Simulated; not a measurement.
# CsAu: a two-dimensional strain map, part 2 of 4

The task, for CsAu: strain the cell in the xy plane and along z independently.

DFT PBEsol, scalar-relativistic, plane waves, PAW.

### 15 Checking the result

The run converged and reported no error. Convergence says nothing about whether the input makes sense.

The suspect setting: scf.convergence.dr2_threshold is 1.0e-14. The risk: threshold needlessly tight. No harm here: the energy lies within 1 meV an atom of the sound run's.

To undo it: delete scf.convergence.dr2_threshold (the default then holds).

```tsv
run	ending	energy change	pressure (GPa)	gap (eV)	force (eV/Å)	cycles	time
step 13	converged	0	-1.3	0.81	0.00	6	1.4 s
altered	converged	0.0 meV/atom	-1.3	0.81	0.00	11	1.6 s
```

The changed convergence setting doesn't alter the result here (within 0.5 meV/atom). Cost: 11 SCF cycles against 6.

### 16 p = 0.050, q = 0.000

input.yaml reads:

```yaml
crystal:
  lattice:
    - [4.4709, 0.0, 0.0]
    - [0.0, 4.4709, 0.0]
    - [0.0, 0.0, 4.258]
  atoms:
    - { symbol: Cs, position: [0.5, 0.5, 0.5] }
    - { symbol: Au, position: [0.0, 0.0, 0.0] }
basis:
  ecutwfc: 420
kpoints:
  mp_grid: { grid: [6, 6, 6] }
hamiltonian:
  xc: pbesol
scf:
  occupations: { method: gaussian, width: 0.05 }
output:
  forces: true
  stress: true
  eigenvalues: true
```

Started as:

```bash
$ dft run input.yaml --threads 1 --pin off --max-ram 1228MiB --backend cpu --events-out ev --progress --plain --runs-dir out
```

The log of the run, cut to the lines that bear on the results:

```text
[...]
SCF converged after 6 iterations
Free energy (F): -18593.151504 eV
[...]
E sigma→0 (E₀):  -18593.151504 eV
Fermi energy:    6.377140 eV
[...]
--- Forces (eV/Å), atoms counted from 1 ---
  atom   1  Cs     0.00000000     0.00000000     0.00000000
  atom   2  Au     0.00000000    -0.00000000     0.00000000
[...]
--- Stress (GPa, compression-positive) ---
       -1.824591       0.000000       0.000000
        0.000000      -1.824591       0.000000
        0.000000       0.000000      -1.210601
  P = ⅓ Tr σ = -1.6199 GPa (-16.199 kbar)
--- Band table (eV; the first three rows and the last of 40) ---
  k-point 0: bands = ["-97.5014", "-48.9141", "-48.9141", "-48.8974", "-15.5664", "-2.1806", "-2.1806", "-2.0982", "3.0840", "3.6602", "3.6717", "3.9616", "4.0207", "4.0207", "9.8699", "9.9019", "11.8659", "11.8660"]
[...]
```

Run time: 1.4 s. Hardware: 1 thread of an x86-64 CPU, shared host; peak memory 0.42 GiB.

### 17 Variant: dr2_threshold 1.0e-11

Changes to input.yaml since step 16:

```diff
@@ -16,5 +16,6 @@
   occupations: { method: gaussian, width: 0.05 }
+  convergence: { dr2_threshold: 1.0e-11 }
 output:
   forces: true
+  eigenvalues: true
   stress: true
-  eigenvalues: true
```

Started as:

```bash
$ dft run input.yaml --threads 1 --pin off --max-ram 1228MiB --backend cpu --events-out ev --progress --plain --runs-dir out
```

The log of the run, cut to the lines that bear on the results:

```text
Warning: RAYON_NUM_THREADS=1 ignored (pool sized by the plan → 1); use --threads N
[...]
[... 4 set-up lines as earlier in the session ...]
[...]
Crystal: 2 atoms, lattice volume = 85.113 Å³
[...]
  atom   2  Au     0.00000000     0.00000000     0.00000000
[...]
--- Stress (GPa, compression-positive) ---
       -1.824350       0.000000       0.000000
        0.000000      -1.824350       0.000000
        0.000000       0.000000      -1.210338
  P = ⅓ Tr σ = -1.6197 GPa (-16.197 kbar)
--- Band table (eV; the first three rows and the last of 40) ---
  k-point 0: bands = ["-97.5010", "-48.9137", "-48.9137", "-48.8970", "-15.5664", "-2.1806", "-2.1806", "-2.0982", "3.0841", "3.6604", "3.6720", "3.9619", "4.0210", "4.0210", "9.8699", "9.9019", "11.8660", "11.8660"]
[...]
```

It took 1.7 s on 1 thread of an x86-64 CPU, shared host; peak memory 0.43 GiB.

```tsv
run	ending	energy change	pressure (GPa)	gap (eV)	force (eV/Å)	cycles	time
step 16	converged	0	-1.6	0.98	0.00	6	1.4 s
variant	converged	0.0 meV/atom	-1.6	0.98	0.00	10	1.7 s
```

The changed convergence setting doesn't alter the result here (within 0.5 meV/atom). Cost: 10 SCF cycles against 6.

### 18 At p = 0.050, q = 0.050

Changes to input.yaml since step 16:

```diff
@@ -4,3 +4,3 @@
     - [0.0, 4.4709, 0.0]
-    - [0.0, 0.0, 4.258]
+    - [0.0, 0.0, 4.4709]
   atoms:
```

Started as:

```bash
$ dft run input.yaml --threads 1 --pin off --max-ram 1228MiB --backend cpu --events-out ev --progress --plain --runs-dir out
```

The log of the run, cut to the lines that bear on the results:

```text
[...]
SCF converged after 6 iterations
Free energy (F): -18593.110930 eV
[...]
E sigma→0 (E₀):  -18593.110930 eV
Fermi energy:    5.914018 eV
[...]
--- Forces (eV/Å), atoms counted from 1 ---
  atom   1  Cs     0.00000000     0.00000000     0.00000000
  atom   2  Au    -0.00000000     0.00000000     0.00000000
[...]
--- Stress (GPa, compression-positive) ---
       -1.836389       0.000000       0.000000
       -0.000000      -1.836389       0.000000
        0.000000       0.000000      -1.836389
  P = ⅓ Tr σ = -1.8364 GPa (-18.364 kbar)
--- Band table (eV; the first three rows and the last of 20) ---
  k-point 0: bands = ["-97.9028", "-49.3109", "-49.3109", "-49.3109", "-16.0785", "-2.6902", "-2.6902", "-2.6902", "2.7283", "3.2970", "3.2970", "3.5922", "3.5922", "3.5922", "9.4140", "9.4140", "11.4436", "11.4436"]
[...]
```

Wall time 0.94 s (1 thread of an x86-64 CPU, shared host); peak memory 0.4 GiB.

### 19 At p = -0.050, q = -0.025

Changes to input.yaml since step 18:

```diff
@@ -2,5 +2,5 @@
   lattice:
-    - [4.4709, 0.0, 0.0]
-    - [0.0, 4.4709, 0.0]
-    - [0.0, 0.0, 4.4709]
+    - [4.0451, 0.0, 0.0]
+    - [0.0, 4.0451, 0.0]
+    - [0.0, 0.0, 4.15155]
   atoms:
```

Started as:

```bash
$ dft run input.yaml --threads 1 --pin off --max-ram 1228MiB --backend cpu --events-out ev --progress --plain --runs-dir out
```

The log of the run, cut to the lines that bear on the results:

```text
[...]
SCF converged after 6 iterations
Free energy (F): -18593.219624 eV
[...]
E sigma→0 (E₀):  -18593.219624 eV
Fermi energy:    8.914356 eV
[...]
--- Forces (eV/Å), atoms counted from 1 ---
  atom   1  Cs     0.00000000     0.00000000     0.00000000
  atom   2  Au     0.00000000    -0.00000000     0.00000000
[...]
--- Stress (GPa, compression-positive) ---
        1.145594       0.000000       0.000000
        0.000000       1.145594       0.000000
        0.000000       0.000000       0.883861
  P = ⅓ Tr σ = 1.0584 GPa (10.584 kbar)
--- Band table (eV; the first three rows and the last of 40) ---
  k-point 0: bands = ["-95.3571", "-46.7680", "-46.7577", "-46.7577", "-12.9013", "0.6042", "0.6865", "0.6865", "5.1032", "5.5980", "5.6046", "6.1493", "6.1493", "6.1916", "12.4913", "12.5122", "15.1677", "15.5064"]
[...]
```

Run time: 1.3 s. Hardware: 1 thread of an x86-64 CPU, shared host; peak memory 0.42 GiB.

### 20 A run with other settings

Changes to input.yaml since step 19:

```diff
@@ -15,6 +15,6 @@
 scf:
-  occupations: { method: gaussian, width: 0.05 }
+  max_iter: 75
 output:
   forces: true
+  eigenvalues: true
   stress: true
-  eigenvalues: true
```

Started as:

```bash
$ dft run input.yaml --threads 1 --pin off --max-ram 1228MiB --backend cpu --events-out ev --progress --plain --runs-dir out
```

The log of the run:

```text
Error: YAML parse error: `scf.occupations.method` is required: fixed only where the cell keeps a band gap throughout the run, explicit beside scf.occupations.values (under evaluate: without them), else a smearing such as fermi_dirac (scf.occupations.width is optional; its entry in the input reference gives the default)
```

It took 0.02 s on 1 thread, shared host; peak memory 0.06 GiB.

### 21 Why it ended so

The run ended at the input check. Its message: «`scf.occupations.method` is required: fixed only where the cell keeps a band gap throughout the run, explicit beside scf.occupations.values (under evaluate: without them) ...»

The suspect setting: scf.occupations.method is missing; scf.occupations.width is missing. A block that this kind of run needs isn't there.

The cure: set scf.occupations.method to gaussian and scf.occupations.width to 0.05.

### 22 Point p = -0.050, q = 0.025

Changes to input.yaml since step 19:

```diff
@@ -4,3 +4,3 @@
     - [0.0, 4.0451, 0.0]
-    - [0.0, 0.0, 4.15155]
+    - [0.0, 0.0, 4.36445]
   atoms:
```

Started as:

```bash
$ dft run input.yaml --threads 1 --pin off --max-ram 1228MiB --backend cpu --events-out ev --progress --plain --runs-dir out
```

The log of the run, cut to the lines that bear on the results:

```text
[...]
SCF converged after 6 iterations
Free energy (F): -18593.223789 eV
[...]
E sigma→0 (E₀):  -18593.223789 eV
Fermi energy:    8.300208 eV
[...]
--- Forces (eV/Å), atoms counted from 1 ---
  atom   1  Cs     0.00000000    -0.00000000     0.00000000
  atom   2  Au     0.00000000    -0.00000000     0.00000000
[...]
--- Stress (GPa, compression-positive) ---
        0.395352       0.000000       0.000000
        0.000000       0.395352       0.000000
        0.000000       0.000000      -0.476220
  P = ⅓ Tr σ = 0.1048 GPa (1.048 kbar)
--- Band table (eV; the first three rows and the last of 40) ---
  k-point 0: bands = ["-95.8700", "-47.2939", "-47.2645", "-47.2645", "-13.5497", "-0.1502", "0.0460", "0.0460", "4.5892", "5.1369", "5.1544", "5.6165", "5.6165", "5.7263", "11.8186", "11.8539", "13.9694", "14.9200"]
[...]
```

Wall time 1.4 s (1 thread of an x86-64 CPU, shared host); peak memory 0.41 GiB.

### 23 Changing settings: ecutwfc 400 eV

Changes to input.yaml since step 22:

```diff
@@ -9,3 +9,3 @@
 basis:
-  ecutwfc: 420
+  ecutwfc: "400 eV"
 kpoints:
@@ -18,3 +18,3 @@
   forces: true
+  eigenvalues: true
   stress: true
-  eigenvalues: true
```

Started as:

```bash
$ dft run input.yaml --threads 1 --pin off --max-ram 1228MiB --backend cpu --events-out ev --progress --plain --runs-dir out
```

The log of the run, cut to the lines that bear on the results:

```text
Warning: basis.ecutwfc = 400 eV is below the records' recommended 420 eV, and the density's cutoff is lower with it unless basis.ecutrho_ratio is high enough to keep the records' density cutoff: compare with a run at a higher cutoff
Warning: RAYON_NUM_THREADS=1 ignored (pool sized by the plan → 1); use --threads N
[...]
[... 4 set-up lines as earlier in the session ...]
[...]
Fermi energy:    8.300272 eV
[...]
--- Forces (eV/Å), atoms counted from 1 ---
  atom   1  Cs     0.00000000     0.00000000     0.00000000
  atom   2  Au     0.00000000    -0.00000000     0.00000000
[...]
--- Stress (GPa, compression-positive) ---
        0.396431       0.000000       0.000000
        0.000000       0.396431       0.000000
        0.000000       0.000000      -0.475225
  P = ⅓ Tr σ = 0.1059 GPa (1.059 kbar)
--- Band table (eV; the first three rows and the last of 40) ---
  k-point 0: bands = ["-95.8687", "-47.2933", "-47.2640", "-47.2640", "-13.5496", "-0.1501", "0.0460", "0.0460", "4.5892", "5.1370", "5.1544", "5.6166", "5.6166", "5.7264", "11.8186", "11.8539", "13.9695", "14.9202"]
[...]
```

Wall time 1.3 s (1 thread of an x86-64 CPU, shared host); peak memory 0.4 GiB.

```tsv
run	ending	energy change	pressure (GPa)	gap (eV)	force (eV/Å)	cycles	time
step 22	converged	0	0.1	0.66	0.00	6	1.4 s
variant	converged	+0.1 meV/atom	0.1	0.66	0.00	6	1.3 s
```

Changing the cutoff leaves the energy as it was (+0.1 meV/atom).

### 24 At p = -0.025, q = -0.050

Changes to input.yaml since step 22:

```diff
@@ -2,5 +2,5 @@
   lattice:
-    - [4.0451, 0.0, 0.0]
-    - [0.0, 4.0451, 0.0]
-    - [0.0, 0.0, 4.36445]
+    - [4.15155, 0.0, 0.0]
+    - [0.0, 4.15155, 0.0]
+    - [0.0, 0.0, 4.0451]
   atoms:
```

Started as:

```bash
$ dft run input.yaml --threads 1 --pin off --max-ram 1228MiB --backend cpu --events-out ev --progress --plain --runs-dir out
```

The log of the run, cut to the lines that bear on the results:

```text
[...]
SCF converged after 6 iterations
Free energy (F): -18593.228591 eV
[...]
E sigma→0 (E₀):  -18593.228591 eV
Fermi energy:    8.588742 eV
[...]
--- Forces (eV/Å), atoms counted from 1 ---
  atom   1  Cs     0.00000000     0.00000000     0.00000000
  atom   2  Au     0.00000000     0.00000000     0.00000000
[...]
--- Stress (GPa, compression-positive) ---
        0.469090       0.000000       0.000000
        0.000000       0.469090       0.000000
        0.000000       0.000000       0.743725
  P = ⅓ Tr σ = 0.5606 GPa (5.606 kbar)
--- Band table (eV; the first three rows and the last of 40) ---
  k-point 0: bands = ["-95.6335", "-47.0411", "-47.0411", "-47.0310", "-13.2289", "0.2812", "0.2812", "0.3623", "4.8351", "5.3514", "5.3592", "5.8572", "5.8995", "5.8995", "12.1589", "12.1809", "14.8510", "14.8510"]
[...]
```

It took 1.3 s on 1 thread of an x86-64 CPU, shared host; peak memory 0.42 GiB.

### 25 Variant: xc_grid 1, xc rpbe, eigensolver.kind davidson, ecutwfc left out

Changes to input.yaml since step 24:

```diff
@@ -9,3 +9,3 @@
 basis:
-  ecutwfc: 420
+  xc_grid: 1
 kpoints:
@@ -13,8 +13,9 @@
 hamiltonian:
-  xc: pbesol
+  xc: rpbe
 scf:
   occupations: { method: gaussian, width: 0.05 }
+  eigensolver: { kind: davidson }
 output:
   forces: true
+  eigenvalues: true
   stress: true
-  eigenvalues: true
```

Started as:

```bash
$ dft run input.yaml --threads 1 --pin off --max-ram 1228MiB --backend cpu --events-out ev --progress --plain --runs-dir out
```

The log of the run, cut to the lines that bear on the results:

```text
Warning: RAYON_NUM_THREADS=1 ignored (pool sized by the plan → 1); use --threads N
[...]
[... 3 set-up lines as earlier in the session ...]
Functional definition: RPBE
[...]
Crystal: 2 atoms, lattice volume = 69.719 Å³
Basis set: ecut = 420 eV, 1357 PW (Γ)
[...]
  atom   2  Au     0.00000000     0.00000000     0.00000000
[...]
--- Stress (GPa, compression-positive) ---
        4.733693       0.000000       0.000000
        0.000000       4.733693       0.000000
        0.000000       0.000000       5.042173
  P = ⅓ Tr σ = 4.8365 GPa (48.365 kbar)
--- Band table (eV; the first three rows and the last of 40) ---
  k-point 0: bands = ["-95.1871", "-46.6754", "-46.6754", "-46.6654", "-13.0054", "0.4589", "0.4589", "0.5352", "5.2919", "5.6848", "5.6921", "6.1692", "6.2107", "6.2107", "12.6315", "12.6581", "15.2844"]
[...]
```

Wall time 1.8 s (1 thread of an x86-64 CPU, shared host); peak memory 0.4 GiB.

```tsv
run	ending	energy change	pressure (GPa)	gap (eV)	force (eV/Å)	cycles	time
step 24	converged	-	0.6	0.72	0.00	6	1.3 s
variant	converged	not comparable	4.8	0.90	0.00	6	1.8 s
```

A change of functional puts the total energy on another scale; the pressure goes from 0.6 to 4.8 GPa and the gap on the mesh goes from 0.72 to 0.90 eV. The numerical grids changed too.

### 26 Point p = -0.025, q = 0.000

Changes to input.yaml since step 24:

```diff
@@ -4,3 +4,3 @@
     - [0.0, 4.15155, 0.0]
-    - [0.0, 0.0, 4.0451]
+    - [0.0, 0.0, 4.258]
   atoms:
```

Started as:

```bash
$ dft run input.yaml --threads 1 --pin off --max-ram 1228MiB --backend cpu --events-out ev --progress --plain --runs-dir out
```

The log of the run, cut to the lines that bear on the results:

```text
[...]
SCF converged after 6 iterations
Free energy (F): -18593.231755 eV
[...]
E sigma→0 (E₀):  -18593.231755 eV
Fermi energy:    7.964462 eV
[...]
--- Forces (eV/Å), atoms counted from 1 ---
  atom   1  Cs     0.00000000     0.00000000     0.00000000
  atom   2  Au     0.00000000     0.00000000     0.00000000
[...]
--- Stress (GPa, compression-positive) ---
       -0.149402       0.000000       0.000000
        0.000000      -0.149402       0.000000
        0.000000       0.000000      -0.440414
  P = ⅓ Tr σ = -0.2464 GPa (-2.464 kbar)
--- Band table (eV; the first three rows and the last of 40) ---
  k-point 0: bands = ["-96.1560", "-47.5672", "-47.5576", "-47.5576", "-13.8589", "-0.4049", "-0.3415", "-0.3415", "4.3351", "4.8842", "4.8908", "5.3468", "5.3468", "5.3833", "11.5326", "11.5474", "13.9433", "14.2662"]
[...]
```

It took 1.4 s on 1 thread of an x86-64 CPU, shared host; peak memory 0.42 GiB.

### 27 Changing settings: symmetry.detect false

Changes to input.yaml since step 26:

```diff
@@ -8,2 +8,3 @@
     - { symbol: Au, position: [0.0, 0.0, 0.0] }
+  symmetry: { detect: false }
 basis:
@@ -18,3 +19,3 @@
   forces: true
+  eigenvalues: true
   stress: true
-  eigenvalues: true
```

Started as:

```bash
$ dft run input.yaml --threads 1 --pin off --max-ram 1228MiB --backend cpu --events-out ev --progress --plain --runs-dir out
```

The log of the run, cut to the lines that bear on the results:

```text
Warning: RAYON_NUM_THREADS=1 ignored (pool sized by the plan → 1); use --threads N
[...]
[... 4 set-up lines as earlier in the session ...]
[...]
Crystal: 2 atoms, lattice volume = 73.388 Å³
[...]
  atom   2  Au    -0.00000046     0.00000004    -0.00000086
[...]
--- Stress (GPa, compression-positive) ---
       -0.149417       0.000000       0.000000
        0.000000      -0.149416      -0.000000
        0.000000      -0.000000      -0.440426
  P = ⅓ Tr σ = -0.2464 GPa (-2.464 kbar)
--- Band table (eV; the first three rows and the last of 112) ---
  k-point 0: bands = ["-96.1560", "-47.5672", "-47.5576", "-47.5576", "-13.8589", "-0.4049", "-0.3415", "-0.3415", "4.3351", "4.8842", "4.8908", "5.3468", "5.3468", "5.3833", "11.5326", "11.5474", "13.9433", "14.2662"]
[...]
```

Run time: 5 s. Hardware: 1 thread of an x86-64 CPU, shared host; peak memory 0.52 GiB.

```tsv
run	ending	energy change	pressure (GPa)	gap (eV)	force (eV/Å)	cycles	time
step 26	converged	0	-0.2	0.79	0.00	6	1.4 s
variant	converged	0.0 meV/atom	-0.2	0.79	0.00	6	5 s
```

Energy and cycle count are those of the reference, so the change (use of symmetry) left the result and the number of cycles as they were. Cost: 5 s against 1.4 s.

### 28 At p = -0.025, q = 0.050

Changes to input.yaml since step 26:

```diff
@@ -4,3 +4,3 @@
     - [0.0, 4.15155, 0.0]
-    - [0.0, 0.0, 4.258]
+    - [0.0, 0.0, 4.4709]
   atoms:
```

Started as:

```bash
$ dft run input.yaml --threads 1 --pin off --max-ram 1228MiB --backend cpu --events-out ev --progress --plain --runs-dir out
```

The log of the run, cut to the lines that bear on the results:

```text
[...]
SCF converged after 6 iterations
Free energy (F): -18593.209410 eV
[...]
E sigma→0 (E₀):  -18593.209410 eV
Fermi energy:    7.409618 eV
[...]
--- Forces (eV/Å), atoms counted from 1 ---
  atom   1  Cs     0.00000000     0.00000000     0.00000000
  atom   2  Au     0.00000000     0.00000000     0.00000000
[...]
--- Stress (GPa, compression-positive) ---
       -0.559959       0.000000       0.000000
        0.000000      -0.559959       0.000000
        0.000000       0.000000      -1.494580
  P = ⅓ Tr σ = -0.8715 GPa (-8.715 kbar)
--- Band table (eV; the first three rows and the last of 40) ---
  k-point 0: bands = ["-96.6140", "-48.0376", "-48.0102", "-48.0102", "-14.4591", "-1.0848", "-0.9356", "-0.9356", "3.8904", "4.4653", "4.4845", "4.8699", "4.8699", "4.9653", "10.9283", "10.9460", "12.8454", "13.7528"]
[...]
```

It took 1.3 s on 1 thread of an x86-64 CPU, shared host; peak memory 0.42 GiB.

### 29 Variant: accuracy low, ecutwfc left out

Changes to input.yaml since step 28:

```diff
@@ -8,4 +8,2 @@
     - { symbol: Au, position: [0.0, 0.0, 0.0] }
-basis:
-  ecutwfc: 420
 kpoints:
@@ -18,3 +16,4 @@
   forces: true
+  eigenvalues: true
   stress: true
-  eigenvalues: true
+accuracy: low
```

Started as:

```bash
$ dft run input.yaml --threads 1 --pin off --max-ram 1228MiB --backend cpu --events-out ev --progress --plain --runs-dir out
```

The log of the run, cut to the lines that bear on the results:

```text
Warning: RAYON_NUM_THREADS=1 ignored (pool sized by the plan → 1); use --threads N
[...]
[... 4 set-up lines as earlier in the session ...]
[...]
Crystal: 2 atoms, lattice volume = 77.058 Å³
[...]
  atom   2  Au     0.00000000     0.00000000     0.00000000
[...]
--- Stress (GPa, compression-positive) ---
       -0.559959       0.000000       0.000000
        0.000000      -0.559959       0.000000
        0.000000       0.000000      -1.494580
  P = ⅓ Tr σ = -0.8715 GPa (-8.715 kbar)
--- Band table (eV; the first three rows and the last of 40) ---
  k-point 0: bands = ["-96.6140", "-48.0376", "-48.0102", "-48.0102", "-14.4591", "-1.0848", "-0.9356", "-0.9356", "3.8904", "4.4653", "4.4845", "4.8699", "4.8699", "4.9653", "10.9283", "10.9460", "12.8454", "13.7528"]
[...]
```

Run time: 1.3 s. Hardware: 1 thread of an x86-64 CPU, shared host; peak memory 0.41 GiB.

```tsv
run	ending	energy change	pressure (GPa)	gap (eV)	force (eV/Å)	cycles	time
step 28	converged	0	-0.9	0.76	0.00	6	1.3 s
variant	converged	0.0 meV/atom	-0.9	0.76	0.00	6	1.3 s
```

The changed keys (accuracy and ecutwfc) make no visible difference here (energy 0.0 meV/atom).

### 30 At p = 0.000, q = -0.025

Changes to input.yaml since step 28:

```diff
@@ -2,5 +2,5 @@
   lattice:
-    - [4.15155, 0.0, 0.0]
-    - [0.0, 4.15155, 0.0]
-    - [0.0, 0.0, 4.4709]
+    - [4.258, 0.0, 0.0]
+    - [0.0, 4.258, 0.0]
+    - [0.0, 0.0, 4.15155]
   atoms:
```

Started as:

```bash
$ dft run input.yaml --threads 1 --pin off --max-ram 1228MiB --backend cpu --events-out ev --progress --plain --runs-dir out
```

The log of the run, cut to the lines that bear on the results:

```text
Warning: RAYON_NUM_THREADS=1 ignored (pool sized by the plan → 1); use --threads N
[...]
[... 4 set-up lines as earlier in the session ...]
[...]
Crystal: 2 atoms, lattice volume = 75.270 Å³
[...]
  atom   2  Au     0.00000000     0.00000000     0.00000000
[...]
--- Stress (GPa, compression-positive) ---
       -0.668101       0.000000       0.000000
        0.000000      -0.668101       0.000000
        0.000000       0.000000      -0.373038
  P = ⅓ Tr σ = -0.5697 GPa (-5.697 kbar)
--- Band table (eV; the first three rows and the last of 40) ---
  k-point 0: bands = ["-96.4030", "-47.8113", "-47.8113", "-47.8019", "-14.1619", "-0.7042", "-0.7042", "-0.6418", "4.1017", "4.6617", "4.6685", "5.0855", "5.1220", "5.1220", "11.2327", "11.2503", "13.6661", "13.6661"]
[...]
```

Wall time 1.2 s (1 thread of an x86-64 CPU, shared host); peak memory 0.42 GiB.

(Part 2 of 4 ends here.)
